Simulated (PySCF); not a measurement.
**PbF: changing the method**

What do other methods print for PbF?

Program: PySCF 2.14.0. Level of theory: each script names its method and basis. These are calculated values, not measurements.

2 further runs of the same task are left out: 1 for a known fault of the program, 1 that didn't finish.

## Step 1: Where the work starts

PbF: 2 atoms, charge 0, spin multiplicity 2.

Bond lengths: Pb1–F2 2.010 Å.

## Step 2: Base script

Contents of input.py:

```python
from pyscf import gto, scf, tdscf

mol = gto.M(
    atom='Pb 0 0 0; F 0 0 2.01',
    basis='crenbl',
    ecp={'Pb': 'crenbl', 'F': 'crenbl'},
    charge=0,
    spin=1,
    verbose=4,
)
mf = scf.UHF(mol)
mf.kernel()
td = tdscf.TDHF(mf)
td.nstates = 6
td.kernel()
td.analyze(verbose=3)
mf.dip_moment()
print('orbital energies (hartree):', [e[max(0, n-3):n+3].round(4) for e, n in zip(mf.mo_energy, mol.nelec)])
```

Command:

```bash
$ OMP_NUM_THREADS=1 python input.py
```

What it wrote:

```text
PySCF version 2.14.0

[INPUT] verbose = 4
[INPUT] num. atoms = 2
[INPUT] num. electrons = 21
[INPUT] charge = 0
[INPUT] spin (= nelec alpha-beta = 2S) = 1
[INPUT] symmetry False subgroup None
[INPUT] Mole.unit = angstrom
[INPUT] Symbol           X                Y                Z      unit          X                Y                Z       unit  Magmom
[INPUT]  1 Pb     0.000000000000   0.000000000000   0.000000000000 AA    0.000000000000   0.000000000000   0.000000000000 Bohr   0.0
[INPUT]  2 F      0.000000000000   0.000000000000   2.010000000000 AA    0.000000000000   0.000000000000   3.798349510376 Bohr   0.0

nuclear repulsion = 25.800679935403
number of shells = 18
number of NR pGTOs = 48
number of NR cGTOs = 48
basis = crenbl
ecp = {'Pb': 'crenbl', 'F': 'crenbl'}

******** <class 'pyscf.scf.uhf.UHF'> ********
method = UHF
initial guess = minao
damping factor = 0
level_shift factor = 0
DIIS = <class 'pyscf.scf.diis.CDIIS'>
diis_start_cycle = 1
diis_space = 8
diis_damp = 0
SCF conv_tol = 1e-09
SCF conv_tol_grad = None
SCF max_cycles = 50
direct_scf = True
direct_scf_tol = 1e-13
number electrons alpha = 11  beta = 10
Set gradient conv threshold to 3.16228e-05
init E= -73.7541576905975

[... the frontier-level lines of each cycle are left out ...]

cycle= 1 E= -83.4232048802141  delta_E= -9.67  |g|= 0.831  |ddm|= 2.11
cycle= 2 E= -83.6123651046974  delta_E= -0.189  |g|= 0.373  |ddm|= 2.01
cycle= 3 E= -83.6500710246094  delta_E= -0.0377  |g|= 0.0686  |ddm|= 0.306
cycle= 4 E= -83.6515775137897  delta_E= -0.00151  |g|= 0.0175  |ddm|= 0.0537
cycle= 5 E= -83.6517362400237  delta_E= -0.000159  |g|= 0.00303  |ddm|= 0.032
cycle= 6 E= -83.6517532993085  delta_E= -1.71e-05  |g|= 0.000736  |ddm|= 0.0167
cycle= 7 E= -83.6517540812035  delta_E= -7.82e-07  |g|= 0.000277  |ddm|= 0.00313
cycle= 8 E= -83.6517542086151  delta_E= -1.27e-07  |g|= 7.1e-05  |ddm|= 0.00136
cycle= 9 E= -83.651754216603  delta_E= -7.99e-09  |g|= 2.09e-05  |ddm|= 0.000198
cycle= 10 E= -83.6517542175276  delta_E= -9.25e-10  |g|= 6.08e-06  |ddm|= 0.000115
Extra cycle  E= -83.6517542175922  delta_E= -6.46e-11  |g|= 3.74e-06  |ddm|= 1.66e-05
converged SCF energy = -83.6517542175922  <S^2> = 0.75851875  2S+1 = 2.0085007

******** <class 'pyscf.tdscf.uhf.TDHF'> for <class 'pyscf.scf.uhf.UHF'> ********
nstates = 6
deg_eia_thresh = 1.000e-03
wfnsym = None
conv_tol = 1e-05
eigh lindep = 1e-12
eigh level_shift = 0
eigh max_cycle = 100

Excitation energies (eV)
[2.70515877 4.33969198 5.91650246 6.26049974 6.36199697 6.60251889]

** Excitation energies and oscillator strengths **
Excited State   1:      2.70516 eV    458.33 nm  f=0.0019
Excited State   2:      4.33969 eV    285.70 nm  f=0.0019
Excited State   3:      5.91650 eV    209.56 nm  f=0.0688
Excited State   4:      6.26050 eV    198.04 nm  f=0.0718
Excited State   5:      6.36200 eV    194.88 nm  f=0.0283
Excited State   6:      6.60252 eV    187.78 nm  f=0.3110
Dipole moment(X, Y, Z, Debye):  0.00000,  0.00000, -3.75987
orbital energies (hartree): [array([-0.5514, -0.4781, -0.257 , -0.011 ,  0.0708,  0.1628]), array([-0.5513, -0.5481, -0.4499,  0.0039,  0.0411,  0.0849])]
```

It took 19 s on 1 thread of AMD EPYC 9R14, shared host; peak memory 0.25 GiB.

In short: E(SCF) = -83.651754 Eh, 10 cycles, ⟨S²⟩ = 0.759, μ = 3.76 D, excitations 2.71, 4.34, 5.92, 6.26, 6.36 eV.

The bond length is a typed value, not an optimised one.

The absorption lines that the run found.

| excitation energy (eV) | relative intensity |
| --- | --- |
| 2.71 | 1 |
| 4.34 | 1 |
| 5.92 | 22 |
| 6.26 | 23 |
| 6.36 | 9 |
| 6.60 | 100 |

## Step 3: Pbe (UKS)

Run 1 changes functional: none (Hartree–Fock) → pbe; SCF type: UHF → UKS; step after the SCF: tddft → analyze.

Edit input.py of step 2 so:

```diff
@@ -1,2 +1,2 @@
-from pyscf import gto, scf, tdscf
+from pyscf import gto, dft
 
@@ -10,8 +10,5 @@
 )
-mf = scf.UHF(mol)
+mf = dft.UKS(mol, xc='pbe')
 mf.kernel()
-td = tdscf.TDHF(mf)
-td.nstates = 6
-td.kernel()
-td.analyze(verbose=3)
+mf.mulliken_pop()
 mf.dip_moment()
```

Command:

```bash
$ OMP_NUM_THREADS=1 python input.py
```

What it wrote:

```text
[... 20 set-up lines left out, the same as in an earlier log ...]
******** <class 'pyscf.dft.uks.UKS'> ********
method = UKS
[... 13 set-up lines left out, the same as in an earlier log ...]
XC library pyscf.dft.libxc version 7.0.0
    S. Lehtola, C. Steigemann, M. J.T. Oliveira, and M. A.L. Marques.,  SoftwareX 7, 1–5 (2018)
XC functionals = pbe
    J. P. Perdew, K. Burke, and M. Ernzerhof.,  Phys. Rev. Lett. 77, 3865 (1996)
    J. P. Perdew, K. Burke, and M. Ernzerhof.,  Phys. Rev. Lett. 78, 1396 (1997)
    J. P. Perdew, K. Burke, and M. Ernzerhof.,  Phys. Rev. Lett. 77, 3865 (1996)
    J. P. Perdew, K. Burke, and M. Ernzerhof.,  Phys. Rev. Lett. 78, 1396 (1997)
radial grids:
    Treutler-Ahlrichs [JCP 102, 346 (1995); DOI:10.1063/1.469408] (M4) radial grids
[... 1 set-up line left out, the same as in an earlier log ...]
becke partition: Becke, JCP 88, 2547 (1988); DOI:10.1063/1.454033
pruning grids: <function nwchem_prune>
grids dens level: 3
symmetrized grids: False
atomic radii adjust function: <function treutler_atomic_radii_adjust>
small_rho_cutoff = 0
[... 1 set-up line left out, the same as in an earlier log ...]
tot grids = 37496
init E= -76.2083152227815

[... the frontier-level lines of each cycle are left out ...]

cycle= 1 E= -85.1887340796605  delta_E= -8.98  |g|= 1.25  |ddm|= 2.53
cycle= 2 E= -83.48171787365  delta_E= 1.71  |g|= 2.37  |ddm|= 5.02
cycle= 3 E= -85.3939546295614  delta_E= -1.91  |g|= 0.953  |ddm|= 1.69
cycle= 4 E= -85.7321706746145  delta_E= -0.338  |g|= 0.0704  |ddm|= 0.919
cycle= 5 E= -85.7303424077106  delta_E= 0.00183  |g|= 0.0998  |ddm|= 0.157
cycle= 6 E= -85.7345976026168  delta_E= -0.00426  |g|= 0.021  |ddm|= 0.0646
cycle= 7 E= -85.734767824269  delta_E= -0.00017  |g|= 0.00201  |ddm|= 0.0175
cycle= 8 E= -85.7347697353778  delta_E= -1.91e-06  |g|= 0.000237  |ddm|= 0.00307
cycle= 9 E= -85.734769757704  delta_E= -2.23e-08  |g|= 2.62e-05  |ddm|= 0.000463
cycle= 10 E= -85.7347697580413  delta_E= -3.37e-10  |g|= 2.53e-06  |ddm|= 5.87e-05
Extra cycle  E= -85.7347697580376  delta_E= 3.67e-12  |g|= 4.84e-06  |ddm|= 1.45e-05
converged SCF energy = -85.7347697580376  <S^2> = 0.75146543  2S+1 = 2.0014649
 ** Mulliken pop       alpha | beta **
pop of  0 Pb 6s       -0.39783 | -0.40957
pop of  0 Pb 7s        0.80121 | 0.83074
pop of  0 Pb 8s        0.58467 | 0.56975
pop of  0 Pb 6px      -0.01751 | -0.00145
pop of  0 Pb 6py      -0.01549 | -0.00147
pop of  0 Pb 6pz      -0.01036 | -0.00982
pop of  0 Pb 7px       0.24669 | 0.02493
pop of  0 Pb 7py       0.21890 | 0.02527
pop of  0 Pb 7pz       0.14189 | 0.13515
pop of  0 Pb 8px       0.32727 | 0.02472
pop of  0 Pb 8py       0.28894 | 0.02490
pop of  0 Pb 8pz       0.01778 | 0.01477
pop of  0 Pb 5dxy      0.53556 | 0.53939
pop of  0 Pb 5dyz      0.53889 | 0.54082
pop of  0 Pb 5dz^2     0.54299 | 0.54480
pop of  0 Pb 5dxz      0.53899 | 0.54106
pop of  0 Pb 5dx2-y2    0.53536 | 0.53930
pop of  0 Pb 6dxy      0.40903 | 0.40907
pop of  0 Pb 6dyz      0.40799 | 0.40814
pop of  0 Pb 6dz^2     0.40710 | 0.40734
pop of  0 Pb 6dxz      0.40784 | 0.40801
pop of  0 Pb 6dx2-y2    0.40884 | 0.40898
pop of  0 Pb 7dxy      0.05516 | 0.05166
pop of  0 Pb 7dyz      0.06214 | 0.05873
pop of  0 Pb 7dz^2     0.06402 | 0.06032
pop of  0 Pb 7dxz      0.06236 | 0.05860
pop of  0 Pb 7dx2-y2    0.05557 | 0.05147
pop of  0 Pb 8dxy      0.00027 | 0.00031
pop of  0 Pb 8dyz      0.02337 | 0.01523
pop of  0 Pb 8dz^2     0.00386 | 0.00374
pop of  0 Pb 8dxz      0.02459 | 0.01524
pop of  0 Pb 8dx2-y2    0.00024 | 0.00025
pop of  1 F 2s       -0.02879 | -0.02875
pop of  1 F 3s        0.49106 | 0.49006
pop of  1 F 4s        0.25146 | 0.25145
pop of  1 F 5s        0.27104 | 0.27161
pop of  1 F 2px       0.01849 | 0.01786
pop of  1 F 2py       0.01838 | 0.01785
pop of  1 F 2pz       0.01704 | 0.01722
pop of  1 F 3px       0.18917 | 0.18306
pop of  1 F 3py       0.18816 | 0.18297
pop of  1 F 3pz       0.17413 | 0.17587
pop of  1 F 4px       0.42030 | 0.40905
pop of  1 F 4py       0.41842 | 0.40886
pop of  1 F 4pz       0.39918 | 0.40220
pop of  1 F 5px       0.31612 | 0.31893
pop of  1 F 5py       0.31597 | 0.31870
pop of  1 F 5pz       0.26953 | 0.27269
In total            11.00000 | 10.00000
 ** Mulliken atomic charges   ( Nelec_alpha | Nelec_beta ) **
charge of  0Pb =      0.43930  (     7.27032      6.29037 )
charge of  1F =     -0.43930  (     3.72968      3.70963 )
Dipole moment(X, Y, Z, Debye): -0.00000,  0.00000, -3.09718
orbital energies (hartree): [array([-0.2981, -0.2887, -0.1245, -0.1193, -0.0477,  0.0598]), array([-0.2991, -0.2913, -0.2833, -0.1074, -0.0831, -0.0357])]
```

It took 1.4 s on 1 thread of AMD EPYC 9R14, shared host.

This run: E(SCF) = -85.734770 Eh, 10 cycles, ⟨S²⟩ = 0.751, μ = 3.10 D.

## Step 4: Population analysis

Run 2 changes step after the SCF: tddft → analyze.

Edit input.py of step 2 so:

```diff
@@ -1,2 +1,2 @@
-from pyscf import gto, scf, tdscf
+from pyscf import gto, scf
 
@@ -12,6 +12,3 @@
 mf.kernel()
-td = tdscf.TDHF(mf)
-td.nstates = 6
-td.kernel()
-td.analyze(verbose=3)
+mf.mulliken_pop()
 mf.dip_moment()
```

Command:

```bash
$ OMP_NUM_THREADS=1 python input.py
```

What it wrote:

```text
[... 36 set-up lines left out, the same as in an earlier log ...]
init E= -73.7541576905975

[... the frontier-level lines of each cycle are left out ...]

cycle= 1 E= -83.4232048802141  delta_E= -9.67  |g|= 0.831  |ddm|= 2.11
cycle= 2 E= -83.6123651046974  delta_E= -0.189  |g|= 0.373  |ddm|= 2.01
cycle= 3 E= -83.6500710246094  delta_E= -0.0377  |g|= 0.0686  |ddm|= 0.306
cycle= 4 E= -83.6515775137897  delta_E= -0.00151  |g|= 0.0175  |ddm|= 0.0537
cycle= 5 E= -83.6517362400237  delta_E= -0.000159  |g|= 0.00303  |ddm|= 0.032
cycle= 6 E= -83.6517532993085  delta_E= -1.71e-05  |g|= 0.000736  |ddm|= 0.0167
cycle= 7 E= -83.6517540812035  delta_E= -7.82e-07  |g|= 0.000277  |ddm|= 0.00313
cycle= 8 E= -83.6517542086151  delta_E= -1.27e-07  |g|= 7.1e-05  |ddm|= 0.00136
cycle= 9 E= -83.651754216603  delta_E= -7.99e-09  |g|= 2.09e-05  |ddm|= 0.000198
cycle= 10 E= -83.6517542175276  delta_E= -9.25e-10  |g|= 6.08e-06  |ddm|= 0.000115
Extra cycle  E= -83.6517542175922  delta_E= -6.46e-11  |g|= 3.74e-06  |ddm|= 1.66e-05
converged SCF energy = -83.6517542175922  <S^2> = 0.75851875  2S+1 = 2.0085007
 ** Mulliken pop       alpha | beta **
pop of  0 Pb 6s       -0.38449 | -0.40409
pop of  0 Pb 7s        0.77022 | 0.82180
pop of  0 Pb 8s        0.58861 | 0.55536
pop of  0 Pb 6px      -0.03463 | -0.00049
pop of  0 Pb 6py      -0.00075 | -0.00065
pop of  0 Pb 6pz      -0.00926 | -0.00900
pop of  0 Pb 7px       0.55071 | 0.01015
pop of  0 Pb 7py       0.01483 | 0.01294
pop of  0 Pb 7pz       0.13842 | 0.13653
pop of  0 Pb 8px       0.47799 | 0.00926
pop of  0 Pb 8py       0.01214 | 0.01086
pop of  0 Pb 8pz       0.01343 | 0.01294
pop of  0 Pb 5dxy      0.51173 | 0.52270
pop of  0 Pb 5dyz      0.51978 | 0.52123
pop of  0 Pb 5dz^2     0.52326 | 0.52726
pop of  0 Pb 5dxz      0.51600 | 0.52599
pop of  0 Pb 5dx2-y2    0.51192 | 0.52290
pop of  0 Pb 6dxy      0.41634 | 0.41676
pop of  0 Pb 6dyz      0.41737 | 0.41706
pop of  0 Pb 6dz^2     0.41417 | 0.41447
pop of  0 Pb 6dxz      0.41470 | 0.41498
pop of  0 Pb 6dx2-y2    0.41633 | 0.41679
pop of  0 Pb 7dxy      0.07116 | 0.06038
pop of  0 Pb 7dyz      0.06939 | 0.06804
pop of  0 Pb 7dz^2     0.07638 | 0.06891
pop of  0 Pb 7dxz      0.07534 | 0.06473
pop of  0 Pb 7dx2-y2    0.07176 | 0.06079
pop of  0 Pb 8dxy      0.00077 | 0.00017
pop of  0 Pb 8dyz      0.00948 | 0.00939
pop of  0 Pb 8dz^2     0.00218 | 0.00134
pop of  0 Pb 8dxz      0.01834 | 0.00889
pop of  0 Pb 8dx2-y2    0.00154 | 0.00034
pop of  1 F 2s       -0.02883 | -0.02874
pop of  1 F 3s        0.48647 | 0.48464
pop of  1 F 4s        0.27091 | 0.27057
pop of  1 F 5s        0.25951 | 0.26063
pop of  1 F 2px       0.01843 | 0.01752
pop of  1 F 2py       0.01733 | 0.01737
pop of  1 F 2pz       0.01599 | 0.01617
pop of  1 F 3px       0.18822 | 0.17924
pop of  1 F 3py       0.17745 | 0.17778
pop of  1 F 3pz       0.16309 | 0.16487
pop of  1 F 4px       0.44873 | 0.43207
pop of  1 F 4py       0.42835 | 0.42903
pop of  1 F 4pz       0.40808 | 0.41165
pop of  1 F 5px       0.32512 | 0.33765
pop of  1 F 5py       0.33566 | 0.33696
pop of  1 F 5pz       0.29028 | 0.29387
In total            11.00000 | 10.00000
 ** Mulliken atomic charges   ( Nelec_alpha | Nelec_beta ) **
charge of  0Pb =      0.60611  (     7.19518      6.19871 )
charge of  1F =     -0.60611  (     3.80482      3.80129 )
Dipole moment(X, Y, Z, Debye):  0.00000,  0.00000, -3.75987
orbital energies (hartree): [array([-0.5514, -0.4781, -0.257 , -0.011 ,  0.0708,  0.1628]), array([-0.5513, -0.5481, -0.4499,  0.0039,  0.0411,  0.0849])]
```

Wall time 0.57 s (1 thread of AMD EPYC 9R14, shared host).

Result: E(SCF) = -83.651754 Eh (no change), 10 cycles, ⟨S²⟩ = 0.759, μ = 3.76 D.

(Part 1 of 2 ends here.)
